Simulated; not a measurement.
# Zr2CuSi2: a trial structure relaxed, part 3 of 3

The task: take a trial cell of Zr2CuSi2 to zero force and stress.

DFT PBE, scalar-relativistic, plane waves, PAW. Earlier steps stand in the parts before.

## Step 4: Spin check on a coarse mesh

The input, input.yaml:

```yaml
crystal:
  lattice:
    - [4.2650076462, 0.0, 0.0]
    - [0.0, 4.2650076462, 0.0]
    - [0.0, 0.0, 5.607816301]
  atoms:
    - { symbol: Zr, position: [0.5, 0.0, 0.5], spin: 1.0 }
    - { symbol: Zr, position: [0.0, 0.5, 0.5], spin: 1.0 }
    - { symbol: Si, position: [0.5, 0.5, 0.8014952708] }
    - { symbol: Si, position: [0.5, 0.5, 0.1985047292] }
    - { symbol: Cu, position: [0.0, 0.0, 0.0] }
basis:
  ecutwfc: 420
kpoints:
  mp_grid: { grid: [4, 4, 4] }
hamiltonian:
  xc: pbe
scf:
  occupations: { method: gaussian, width: 0.1 }
  lower_state_search: "off"
output:
  forces: true
  stress: true
  eigenvalues: true
  populations: true
magnetization:
  spin_polarized: true
```

On the command line:

```
> dft run input.yaml --threads 1 --pin off --max-ram 2560MiB --backend cpu --events-out ev --progress --plain --runs-dir out
```

The log of the run, shortened:

```text
[...]
SCF converged after 20 iterations
Magnetization: 0.1114 μB (25.5557 up, 25.4443 down)
Absolute magnetization: 0.1141 μB (∫|ρ↑−ρ↓|, with the PAW one-centre terms)
Spin contamination: 0.0014 ħ² per cell (⟨S²⟩ above its minimum at these occupations)
[...]
        0.000000       0.151149       0.000000
        0.000000       0.000000       0.019907
  P = ⅓ Tr σ = 0.1074 GPa (1.074 kbar)
--- Band table (eV; the first three rows and the last of 36) ---
[...]
--- Löwdin populations: 5 sites ---
  site symbol       q [e]    m [muB]
     0     Zr     11.7857     0.0498
     1     Zr     11.7857     0.0498
     2     Si      4.2998     0.0022
     3     Si      4.2998     0.0022
     4     Cu     18.5432     0.0046
  spilling = 0.005605 (of n_electrons = 51.000000)
```

Run time: 34 s. Hardware: 1 thread of Arm Neoverse N1, shared host; peak memory 0.42 GiB.

Site by site:

| atom | moment in the atom's sphere (μB) | Löwdin electrons |
| --- | --- | --- |
| Zr1 | 0.02 | 11.79 |
| Zr2 | 0.02 | 11.79 |
| Si3 | 0.00 | 4.30 |
| Si4 | 0.00 | 4.30 |
| Cu5 | 0.01 | 18.54 |

The Löwdin counts miss 0.29 of the 51 electrons, which the atomic orbitals do not span, so they are no charges.

The same cell is solved with trial moments on Zr. The largest site moment that stays is 0.02 μB and the cell's total 0.11 μB. The workflow keeps spin only above 0.25 μB on a site, so the next run goes without spin.

## Step 5: Relaxation on the finer mesh

The end of the coarse run is made exact in the group found at a tolerance of 0.06 Å and reduced to its primitive cell.

The input, input.yaml:

```yaml
crystal:
  lattice:
    - [4.2650076462, 0.0, 0.0]
    - [0.0, 4.2650076462, 0.0]
    - [0.0, 0.0, 5.607816301]
  atoms:
    - { symbol: Zr, position: [0.5, 0.0, 0.5] }
    - { symbol: Zr, position: [0.0, 0.5, 0.5] }
    - { symbol: Si, position: [0.5, 0.5, 0.8014952708] }
    - { symbol: Si, position: [0.5, 0.5, 0.1985047292] }
    - { symbol: Cu, position: [0.0, 0.0, 0.0] }
basis:
  ecutwfc: 420
kpoints:
  mp_grid: { grid: [10, 10, 8] }
hamiltonian:
  xc: pbe
scf:
  occupations: { method: gaussian, width: 0.1 }
output:
  forces: true
  stress: true
  eigenvalues: true
  write_density: true
  write_potential: true
  elf: true
  volumetric_format: npy
relax:
  adjacent_minimum: "off"
  f_tol: 0.01
  max_steps: 80
  cell: { stress_tol: 0.05 }
```

On the command line:

```
> dft run input.yaml --threads 1 --pin off --max-ram 2560MiB --backend cpu --events-out ev --progress --plain --runs-dir out
```

The log of the run:

```text
Warning: RAYON_NUM_THREADS=1 ignored (pool sized by the plan → 1); use --threads N
[... 10 set-up lines as earlier in the session ...]
Crystal: 5 atoms, lattice volume = 102.008 Å³
Basis set: ecut = 420 eV, 2003 PW (Γ), exchange–correlation on 60×60×80 points (8 copies of the dense FFT grid, shifted against one another)
Bands: 31, of which v1, the nominal top of the filled ones, is band 26 counted from 1 (25 counted from 0)
[... 1 set-up line as earlier in the session ...]
Space group: P4/mmm (ITA 123), of the structure as read, at distance tolerance 4.7e-5 Å
k-points: 105 of 800
[... 10 set-up lines as earlier in the session ...]
SCF iter   1: F=—  HF=-16263.582548 eV  |F-HF|=—  |Δ(HF+E_count)|=         —  Δρ=4.41e-3  dr2=4.40e-2  ethr=1.77e-3  ⟨swp⟩=5.7  Hψ=13189  notcnv=0
preconditioner: auto → Kerker (q_TF=auto, 2.431 Å⁻¹)  [metal: Δε(μ)=0.009 eV  Ē_g=4.516 eV  σ=0.100 eV  W_gap=0.05  n_scr=28 (ndim 8)  ℏωp=19.1 eV  f_vac=0.000  D(μ)=3.46/eV (n_scr^D=28)]
SCF iter   2: F=—  HF=-16263.577917 eV  |F-HF|=—  |Δ(HF+E_count)|=   4.63e-3  Δρ=2.43e-3  dr2=1.31e-2  ethr=8.62e-5  ⟨swp⟩=1.0  Hψ=4101  notcnv=0
SCF iter   3: F=—  HF=-16263.575777 eV  |F-HF|=—  |Δ(HF+E_count)|=   2.14e-3  Δρ=3.81e-4  dr2=2.74e-4  ethr=2.56e-5  ⟨swp⟩=2.0  Hψ=4474  notcnv=0
SCF iter   4: F=—  HF=-16263.575745 eV  |F-HF|=—  |Δ(HF+E_count)|=   3.19e-5  Δρ=8.83e-5  dr2=8.61e-6  ethr=5.38e-7  ⟨swp⟩=2.0  Hψ=5398  notcnv=0
SCF iter   5: F=—  HF=-16263.575713 eV  |F-HF|=—  |Δ(HF+E_count)|=   3.14e-5  Δρ=7.59e-5  dr2=4.82e-6  ethr=1.69e-8  ⟨swp⟩=2.0  Hψ=5866  notcnv=0
SCF iter   6: F=—  HF=-16263.575713 eV  |F-HF|=—  |Δ(HF+E_count)|=   6.55e-7  Δρ=2.84e-5  dr2=5.35e-7  ethr=9.46e-9  ⟨swp⟩=2.0  Hψ=4044  notcnv=0
SCF iter   7: F=-16263.575713 eV  HF=-16263.575713 eV  |F-HF|=4.92e-8  |Δ(HF+E_count)|=   1.31e-8  Δρ=8.55e-6  dr2=6.90e-8  ethr=1.96e-10  ⟨swp⟩=10.4  Hψ=20124  notcnv=0
SCF 1 converged in 7 iterations: F = -16263.575713 eV  dr2 = 6.90e-8
relax step   1: F+E_penalty+E_count = -16263.57571278 eV  Δ(F+E_penalty+E_count) = +0.000e0 eV  max|allowed force component| = 7.950e-2 eV/Å  Δτ_max = 0.0000 Å  P = -0.166 GPa  Ω = 102.008 Å³  (7 SCF iters, dr2 threshold 1.00e-7 eV, accepted)
Crystal: 5 atoms, lattice volume = 101.746 Å³
Basis set: ecut = 420 eV, 2011 PW (Γ), exchange–correlation on 60×60×80 points (8 copies of the dense FFT grid, shifted against one another)
[... 2 set-up lines as earlier in the session ...]
iter 1 solved again at ethr=3.30e-6 eV; its pass at ethr=3.10e-3 eV (dr2=1.68e-3 eV) is discarded
SCF iter   1: F=—  HF=-16263.576472 eV  |F-HF|=—  |Δ(HF+E_count)|=         —  Δρ=1.11e-3  dr2=1.71e-3  ethr=3.30e-6  ⟨swp⟩=2.9  Hψ=15463  notcnv=0
preconditioner: auto → Kerker (q_TF=auto, 2.432 Å⁻¹)  [metal: Δε(μ)=0.005 eV  Ē_g=4.522 eV  σ=0.100 eV  W_gap=0.03  n_scr=28 (ndim 8)  ℏωp=19.1 eV  f_vac=0.000  D(μ)=3.50/eV (n_scr^D=28)]
SCF iter   2: F=—  HF=-16263.576330 eV  |F-HF|=—  |Δ(HF+E_count)|=   1.42e-4  Δρ=2.73e-4  dr2=2.49e-4  ethr=3.30e-6  ⟨swp⟩=1.5  Hψ=3340  notcnv=0
SCF iter   3: F=—  HF=-16263.576256 eV  |F-HF|=—  |Δ(HF+E_count)|=   7.46e-5  Δρ=2.61e-4  dr2=1.16e-4  ethr=4.88e-7  ⟨swp⟩=2.0  Hψ=3984  notcnv=0
SCF iter   4: F=—  HF=-16263.576242 eV  |F-HF|=—  |Δ(HF+E_count)|=   1.32e-5  Δρ=4.84e-5  dr2=2.85e-6  ethr=2.27e-7  ⟨swp⟩=1.9  Hψ=3627  notcnv=0
iter 5 did not close the SCF: its close was put off for the readings that it lacked (scf_convergence_deferred on its scf_iter line)
SCF iter   5: F=-16263.576242 eV  HF=-16263.576242 eV  |F-HF|=2.28e-8  |Δ(HF+E_count)|=   3.20e-7  Δρ=2.09e-5  dr2=2.12e-7  ethr=5.58e-9  ⟨swp⟩=2.0  Hψ=4607  notcnv=0
SCF iter   6: F=-16263.576242 eV  HF=-16263.576242 eV  |F-HF|=1.05e-8  |Δ(HF+E_count)|=   1.14e-7  Δρ=3.71e-6  dr2=2.71e-8  ethr=4.16e-10  ⟨swp⟩=6.1  Hψ=20656  notcnv=0
SCF 2 converged in 6 iterations: F = -16263.576242 eV  dr2 = 2.71e-8
relax step   2: F+E_penalty+E_count = -16263.57624207 eV  Δ(F+E_penalty+E_count) = -5.293e-4 eV  max|allowed force component| = 3.416e-2 eV/Å  Δτ_max = 0.0033 Å  P = +0.001 GPa  Ω = 101.746 Å³  energy of the carried Pulay correction = +5.074e-5 eV  (6 SCF iters, dr2 threshold 3.95e-7 eV, accepted)
Basis set: ecut = 420 eV, 1987 PW (Γ), exchange–correlation on 60×60×80 points (8 copies of the dense FFT grid, shifted against one another)
iter 1 solved again at ethr=1.27e-7 eV; its pass at ethr=3.10e-3 eV (dr2=6.48e-5 eV) is discarded
SCF iter   1: F=—  HF=-16263.576347 eV  |F-HF|=—  |Δ(HF+E_count)|=         —  Δρ=2.30e-4  dr2=6.29e-5  ethr=1.27e-7  ⟨swp⟩=2.2  Hψ=15640  notcnv=0
preconditioner: auto → Kerker (q_TF=auto, 2.432 Å⁻¹)  [metal: Δε(μ)=0.004 eV  Ē_g=4.534 eV  σ=0.100 eV  W_gap=0.02  n_scr=28 (ndim 8)  ℏωp=19.1 eV  f_vac=0.000  D(μ)=3.51/eV (n_scr^D=28)]
SCF iter   2: F=—  HF=-16263.576307 eV  |F-HF|=—  |Δ(HF+E_count)|=   3.96e-5  Δρ=1.38e-4  dr2=2.24e-5  ethr=1.23e-7  ⟨swp⟩=1.0  Hψ=3255  notcnv=0
SCF iter   3: F=—  HF=-16263.576303 eV  |F-HF|=—  |Δ(HF+E_count)|=   3.63e-6  Δρ=1.61e-5  dr2=3.59e-7  ethr=4.40e-8  ⟨swp⟩=2.0  Hψ=4584  notcnv=0
iter 4 did not close the SCF: its close was put off for the readings that it lacked (scf_convergence_deferred on its scf_iter line)
SCF iter   4: F=-16263.576303 eV  HF=-16263.576303 eV  |F-HF|=5.18e-8  |Δ(HF+E_count)|=   1.72e-8  Δρ=8.35e-6  dr2=5.97e-8  ethr=7.04e-10  ⟨swp⟩=2.0  Hψ=4639  notcnv=0
iter 5 did not close the SCF: its close was put off for the readings that it lacked (scf_convergence_deferred on its scf_iter line)
SCF iter   5: F=-16263.576303 eV  HF=-16263.576303 eV  |F-HF|=2.82e-8  |Δ(HF+E_count)|=   4.80e-9  Δρ=5.55e-6  dr2=2.42e-8  ethr=1.17e-10  ⟨swp⟩=2.0  Hψ=5813  notcnv=0
SCF iter   6: F=-16263.576303 eV  HF=-16263.576303 eV  |F-HF|=1.80e-9  |Δ(HF+E_count)|=   3.75e-9  Δρ=1.50e-6  dr2=2.47e-9  ethr=4.74e-11  ⟨swp⟩=5.2  Hψ=17783  notcnv=0
SCF 3 converged in 6 iterations: F = -16263.576303 eV  dr2 = 2.47e-9
relax step   3: F+E_penalty+E_count = -16263.57630336 eV  Δ(F+E_penalty+E_count) = -6.128e-5 eV  max|allowed force component| = 2.175e-2 eV/Å  Δτ_max = 0.0031 Å  P = -0.049 GPa  Ω = 101.746 Å³  energy of the carried Pulay correction = +5.087e-5 eV  (6 SCF iters, dr2 threshold 7.29e-8 eV, accepted)
Crystal: 5 atoms, lattice volume = 101.683 Å³
iter 1 solved again at ethr=2.43e-7 eV; its pass at ethr=3.10e-3 eV (dr2=1.24e-4 eV) is discarded
SCF iter   1: F=—  HF=-16263.576388 eV  |F-HF|=—  |Δ(HF+E_count)|=         —  Δρ=2.67e-4  dr2=1.23e-4  ethr=2.43e-7  ⟨swp⟩=1.0  Hψ=12655  notcnv=0
preconditioner: auto → Kerker (q_TF=auto, 2.432 Å⁻¹)  [metal: Δε(μ)=0.003 eV  Ē_g=4.533 eV  σ=0.100 eV  W_gap=0.02  n_scr=28 (ndim 8)  ℏωp=19.1 eV  f_vac=0.000  D(μ)=3.51/eV (n_scr^D=28)]
SCF iter   2: F=—  HF=-16263.576378 eV  |F-HF|=—  |Δ(HF+E_count)|=   9.52e-6  Δρ=7.13e-5  dr2=2.48e-5  ethr=2.42e-7  ⟨swp⟩=1.1  Hψ=3265  notcnv=0
SCF iter   3: F=—  HF=-16263.576339 eV  |F-HF|=—  |Δ(HF+E_count)|=   3.93e-5  Δρ=5.67e-5  dr2=6.75e-6  ethr=4.86e-8  ⟨swp⟩=2.4  Hψ=4370  notcnv=0
SCF iter   4: F=—  HF=-16263.576338 eV  |F-HF|=—  |Δ(HF+E_count)|=   8.23e-7  Δρ=1.19e-5  dr2=1.73e-7  ethr=1.32e-8  ⟨swp⟩=2.1  Hψ=3833  notcnv=0
iter 5 did not close the SCF: its close was put off for the readings that it lacked (scf_convergence_deferred on its scf_iter line)
SCF iter   5: F=-16263.576338 eV  HF=-16263.576338 eV  |F-HF|=1.31e-10  |Δ(HF+E_count)|=   1.25e-8  Δρ=2.22e-6  dr2=8.84e-9  ethr=3.38e-10  ⟨swp⟩=2.0  Hψ=4587  notcnv=0
SCF iter   6: F=-16263.576338 eV  HF=-16263.576338 eV  |F-HF|=4.98e-10  |Δ(HF+E_count)|=   4.96e-9  Δρ=9.61e-7  dr2=1.86e-9  ethr=1.73e-11  ⟨swp⟩=5.0  Hψ=18010  notcnv=0
SCF 4 converged in 6 iterations: F = -16263.576338 eV  dr2 = 1.86e-9
relax step   4: F+E_penalty+E_count = -16263.57633791 eV  Δ(F+E_penalty+E_count) = -3.455e-5 eV  max|allowed force component| = 6.428e-4 eV/Å  Δτ_max = 0.0007 Å  P = +0.009 GPa  Ω = 101.683 Å³  energy of the carried Pulay correction = +6.309e-5 eV  (6 SCF iters, dr2 threshold 2.96e-8 eV, accepted)
[... 1 set-up line as earlier in the session ...]
iter 1 solved again at ethr=3.56e-7 eV; its pass at ethr=3.10e-3 eV (dr2=1.81e-4 eV) is discarded
SCF iter   1: F=—  HF=-16263.576315 eV  |F-HF|=—  |Δ(HF+E_count)|=         —  Δρ=3.11e-5  dr2=2.73e-8  ethr=3.56e-7  ⟨swp⟩=3.0  Hψ=21067  notcnv=0
eigensolver tolerance schedule: the retry pair's looser diagonalisation over-reported the residual by 6651.37 of it (diagonalisation noise at 3.23 of the residual, at the tolerance the schedule requests for it); recorded, not acted on — ethr = c·dr2/N_el stays at c = 1.0e-1
preconditioner: auto → Kerker (q_TF=auto, 2.432 Å⁻¹)  [metal: Δε(μ)=0.004 eV  Ē_g=4.536 eV  σ=0.100 eV  W_gap=0.02  n_scr=28 (ndim 8)  ℏωp=19.1 eV  f_vac=0.000  D(μ)=3.51/eV (n_scr^D=28)]
SCF iter   2: F=—  HF=-16263.576279 eV  |F-HF|=—  |Δ(HF+E_count)|=   3.55e-5  Δρ=1.59e-5  dr2=1.37e-8  ethr=5.35e-11  ⟨swp⟩=3.1  Hψ=7194  notcnv=0
SCF iter   3: F=—  HF=-16263.576280 eV  |F-HF|=—  |Δ(HF+E_count)|=   1.21e-6  Δρ=4.61e-6  dr2=1.04e-9  ethr=2.69e-11  ⟨swp⟩=1.1  Hψ=3261  notcnv=0
SCF iter   4: F=—  HF=-16263.576281 eV  |F-HF|=—  |Δ(HF+E_count)|=   1.11e-7  Δρ=4.09e-7  dr2=1.89e-10  ethr=2.05e-12  ⟨swp⟩=2.0  Hψ=5801  notcnv=0
iter 5 did not close the SCF: its close was put off for the readings that it lacked (scf_convergence_deferred on its scf_iter line)
SCF iter   5: F=-16263.576281 eV  HF=-16263.576281 eV  |F-HF|=7.28e-12  |Δ(HF+E_count)|=  7.28e-12  Δρ=1.60e-7  dr2=4.44e-11  ethr=1.00e-12  ⟨swp⟩=1.5  Hψ=3363  notcnv=0
SCF iter   6: F=-16263.576281 eV  HF=-16263.576281 eV  |F-HF|=1.82e-12  |Δ(HF+E_count)|=    0.00e0  Δρ=4.99e-8  dr2=3.18e-12  ethr=1.00e-12  ⟨swp⟩=4.0  Hψ=13612  notcnv=0
SCF 5 converged in 6 iterations: F = -16263.576281 eV  dr2 = 3.18e-12
relax step   5: F+E_penalty+E_count = -16263.57628055 eV  Δ(F+E_penalty+E_count) = +5.736e-5 eV  max|allowed force component| = 6.377e-4 eV/Å  Δτ_max = 0.0000 Å  P = +0.009 GPa  Ω = 101.683 Å³  stress off target by 9.21e-3 GPa  SCF on the basis re-selected at this cell (its energy is not comparable with the rows above)  (6 SCF iters)
basis re-selected at this cell: Δ(F+E_penalty+E_count) = +5.736e-5 eV, ΔP = +0.000 GPa vs the last step (what re-selecting the basis moved, of the pressure what is left beyond the Pulay correction that the steps carried, after the strain that the cell walked since its last selection, with what the two solves' SCF thresholds leave and, on support functions, any second-order correction that the steps lacked; it is no measure of the basis error at this ecutwfc). This SCF's stress stands 9.21e-3 GPa from its target on what of the cell is left free (relax.cell.stress_tol is 5.00e-2 GPa) and its largest allowed force component is 6.38e-4 eV/Å (relax.f_tol is 1.00e-2 eV/Å): within both
SCF converged after 6 iterations
Free energy (F): -16263.576281 eV
Harris-Foulkes:  -16263.576281 eV  (|F-HF|=1.82e-12)
Internal energy: -16263.558751 eV  (E = F + TS)
E sigma→0 (E₀):  -16263.567516 eV
Entropy (-TS):   -0.017529 eV (-3.506 meV/atom)
Fermi energy:    10.375879 eV
--- Per-component energies (eV) ---
  E_band       = -694.670041
  E_kinetic    = 1046.557935
  E_local      = -7192.992411  (includes V_loc(G=0)·N_el)
  E_nonlocal   = 612.679077
  E_hartree    = 3030.273000
  E_xc         = -520.971566
  E_vxc        = -587.753316  (∫ρ·V_xc dr)
  E_paw        = -8605.235419  (= ΣΔE_a)
  E_vpaw       = -633.707597  (= ΣTr[D̂ρ^β])
  E_aug_tail   = 0.000366  (compensation charges beyond the density's cutoff)
  E_ewald      = -4633.869733
  E_smearing   = -0.017529  (= −TS)
  E_closure    = 0.000000  (closes the sum)
  Σ components = -16263.576281   (vs F -16263.576281, Δ=0.00e0)
--- Forces (eV/Å), atoms counted from 1 ---
  atom   1  Zr     0.00000000     0.00000000     0.00000000
  atom   2  Zr    -0.00000000    -0.00000000     0.00000000
  atom   3  Si    -0.00000000     0.00000000     0.00063766
  atom   4  Si     0.00000000    -0.00000000    -0.00063766
  atom   5  Cu    -0.00000000     0.00000000     0.00000000
  max |Σ_I F_I| component: 1.08e-19 eV/Å
--- Stress (GPa, compression-positive) ---
        0.008747      -0.000000      -0.000000
       -0.000000       0.008747       0.000000
       -0.000000       0.000000       0.009207
  P = ⅓ Tr σ = 0.0089 GPa (0.089 kbar)
--- Band table (eV; the first three rows and the last of 105) ---
  k-point 0: bands = ["-101.3463", "-58.7864", "-58.7139", "-58.7139", "-38.1071", "-37.9096", "-16.4662", "-16.4662", "-16.3046", "-16.0654", "-15.6750", "-15.6750", "0.5854", "5.2485", "5.3216", "7.3319", "7.9710", "7.9710", "8.2982", "8.4691", "8.9181", "9.1992", "9.2138", "9.2138", "9.4790", "9.4790", "10.2376", "11.9014", "13.5485", "13.5485", "13.7009"]
  k-point 1: bands = ["-101.3463", "-58.7864", "-58.7139", "-58.7139", "-38.1071", "-37.9096", "-16.4662", "-16.4662", "-16.3049", "-16.0654", "-15.6750", "-15.6750", "0.6614", "4.3470", "6.2503", "7.4017", "7.9496", "7.9496", "8.3110", "8.4781", "8.8626", "8.8626", "8.9046", "9.1897", "9.9825", "9.9825", "10.2101", "11.9551", "12.6556", "13.5124", "13.5124"]
  k-point 2: bands = ["-101.3463", "-58.7864", "-58.7139", "-58.7139", "-38.1071", "-37.9096", "-16.4661", "-16.4661", "-16.3057", "-16.0656", "-15.6750", "-15.6750", "0.8816", "3.4906", "7.1120", "7.6573", "7.8835", "7.8835", "8.3420", "8.5009", "8.5790", "8.5790", "8.8604", "9.1659", "10.1452", "10.7113", "10.7113", "11.6585", "12.1053", "13.4274", "13.4274"]
  k-point 104: bands = ["-101.3463", "-58.7864", "-58.7139", "-58.7139", "-38.0065", "-38.0065", "-16.6788", "-16.5447", "-16.1779", "-16.1779", "-15.6027", "-15.5736", "1.7306", "4.8791", "7.3492", "7.3492", "7.6294", "7.7605", "7.8445", "7.8445", "8.6493", "8.7018", "8.8316", "8.8807", "8.8807", "10.9305", "10.9305", "11.1058", "12.7571", "12.7571", "13.3277"]
--- Relaxed structure (4 steps of the walk, 4 accepted, 1 SCFs on fresh bases) ---
  F+E_penalty+E_count = -16263.57628055 eV   max|allowed force component| = 6.377e-4 eV/Å   (the final SCF, on the basis selected at the relaxed cell)
  cell:  # Å, volume = 101.6830 Å³
    - [4.2533126472621445, 9.668932319120662e-34, -4.526818313042856e-33]
    - [9.668932319120662e-34, 4.2533126472621445, -2.1755097718021492e-33]
    - [-6.009843230087236e-33, -2.8604542297049828e-33, 5.620741100948728]
  atoms:
    - { symbol: Zr, position: [0.5, 1.2237246332491217e-36, 0.5] }
    - { symbol: Zr, position: [6.098889228466365e-35, 0.5, 0.5] }
    - { symbol: Si, position: [0.5, 0.5, 0.8025063880771447] }
    - { symbol: Si, position: [0.5, 0.5, 0.1974936119228553] }
    - { symbol: Cu, position: [1.4141846941862091e-34, 6.614727747292756e-37, 1.5467014100189648e-20] }
```

It took 3.2 min on 1 thread of Arm Neoverse N1, shared host; peak memory 0.56 GiB.

The steps of the relaxation:

| step | E - E(step 1) (eV/cell) | largest force component (eV/Å) | pressure (GPa) | volume (Å³) |
| --- | --- | --- | --- | --- |
| 1 | 0.0000 | 0.0795 | -0.17 | 102.01 |
| 2 | -0.0005 | 0.0342 | 0.00 | 101.75 |
| 3 | -0.0006 | 0.0218 | -0.05 | 101.75 |
| 4 | -0.0006 | 0.0006 | 0.01 | 101.68 |
| 5 | -0.0006 | 0.0006 | 0.01 | 101.68 |

Step 1 is the start. Step 5 repeats the geometry before it on a plane-wave basis chosen anew for that cell, so its energy need not be comparable with the rows above.

|  | before | after | change |
| --- | --- | --- | --- |
| a (Å) | 4.265 | 4.253 | -0.3 % |
| b (Å) | 4.265 | 4.253 | -0.3 % |
| c (Å) | 5.608 | 5.621 | +0.2 % |
| volume (Å³/atom) | 20.40 | 20.34 | -0.3 % |
| shortest distance (Å) | 2.226 | 2.220 | -0.3 % |
| space group (0.01 Å) | P4/mmm | P4/mmm | same |

The run keeps the 16 symmetry operations of the start, so it could not have lowered the symmetry.

Density in a lattice plane of the grid's cell (edges 4.25 and 5.62 Å, at 0.500 of the third edge), which holds Zr and Si.

Ten even steps from '0' (0.05 e/Å³) to '9' (4.06 e/Å³):
```
000000011111000000
000000000000000000
000000000000000000
000000000000000000
000000000000000000
000000000000000000
221100000000000112
874210000000001247
998410000000001489
799510000000001599
998410000000001489
874210000000001247
221100000000000112
000000000000000000
000000000000000000
000000000000000000
000000000000000000
000000000000000000
000000011111000000
000000011111000000
```
Columns run along the first of these edges and rows up along the second, over one cell in 18 and 20 even steps from the bottom left corner. Atoms in the plane (fractional): Zr at (0.00, 0.50), Si at (0.50, 0.80), Si at (0.50, 0.20).

ELF in the same plane.

Ten even steps from ' ' (0.03) to '@' (0.93):
```
    ..::==**##%%@@@@@@%%##**==::..  
    ..--==******************==--..  
  ..::==****++----------++****==::..
  ..::++####**----++----**####++::..
    ..==##%%##++------++##%%##==..  
......::++##%%##++==++##%%##++::....
****==::::++######**######++::::==**
%%%%##++::::==++******++==::::++##%%
--**%%##::  ..--======--..  ::##%%**
  --####--  ..::------::..  --####--
--**%%##::  ..--======--..  ::##%%**
%%%%##++::::==++******++==::::++##%%
****==::::++######**######++::::==**
......::++##%%##++==++##%%##++::....
    ..==##%%##++------++##%%##==..  
  ..::++####**----++----**####++::..
  ..::==****++----------++****==::..
    ..--==******************==--..  
    ..::==**##%%@@@@@@%%##**==::..  
      ..--**%%@@@@@@@@@@%%**--..    
```
Columns run along the first of these edges and rows up along the second, over one cell in 18 and 20 even steps from the bottom left corner. Atoms in the plane (fractional): Zr at (0.00, 0.50), Si at (0.50, 0.80), Si at (0.50, 0.20).

Both are smooth fields of the valence electrons: close to the nuclei they are not physical.

The highest ELF values outside the cores: 0.93 on the Si–Si line, 1.1 Å from Si; 0.83 beside Si, off the lines to its neighbours, 0.9 Å from Si; 0.69 between the atoms, 2.1 Å from Zr.

## Step 6: Results

This closing draws on all 3 parts. Changes of volume or cell count from the first structure of part 1.

```
                              quantity                                                                      value
symmetry at the end (tolerance 0.05 Å)                                               space group P4/mmm (No. 123)
                     conventional cell  a = 4.253 Å, b = 4.253 Å, c = 5.621 Å, α = 90.00°, β = 90.00°, γ = 90.00°
                                volume                                                              20.34 Å³/atom
              energy over the elements                                                              +0.18 eV/atom
                       gap on the mesh                                                               none (metal)
```

In words: The space group P4/mmm (No. 123) is kept, and the volume per atom grows by 19.9 % from the first guess. With a positive formation energy it can't be a ground state. No finished test with a distortion of lower symmetry is shown, so the end may be a saddle point. Other magnetic orders were not searched.
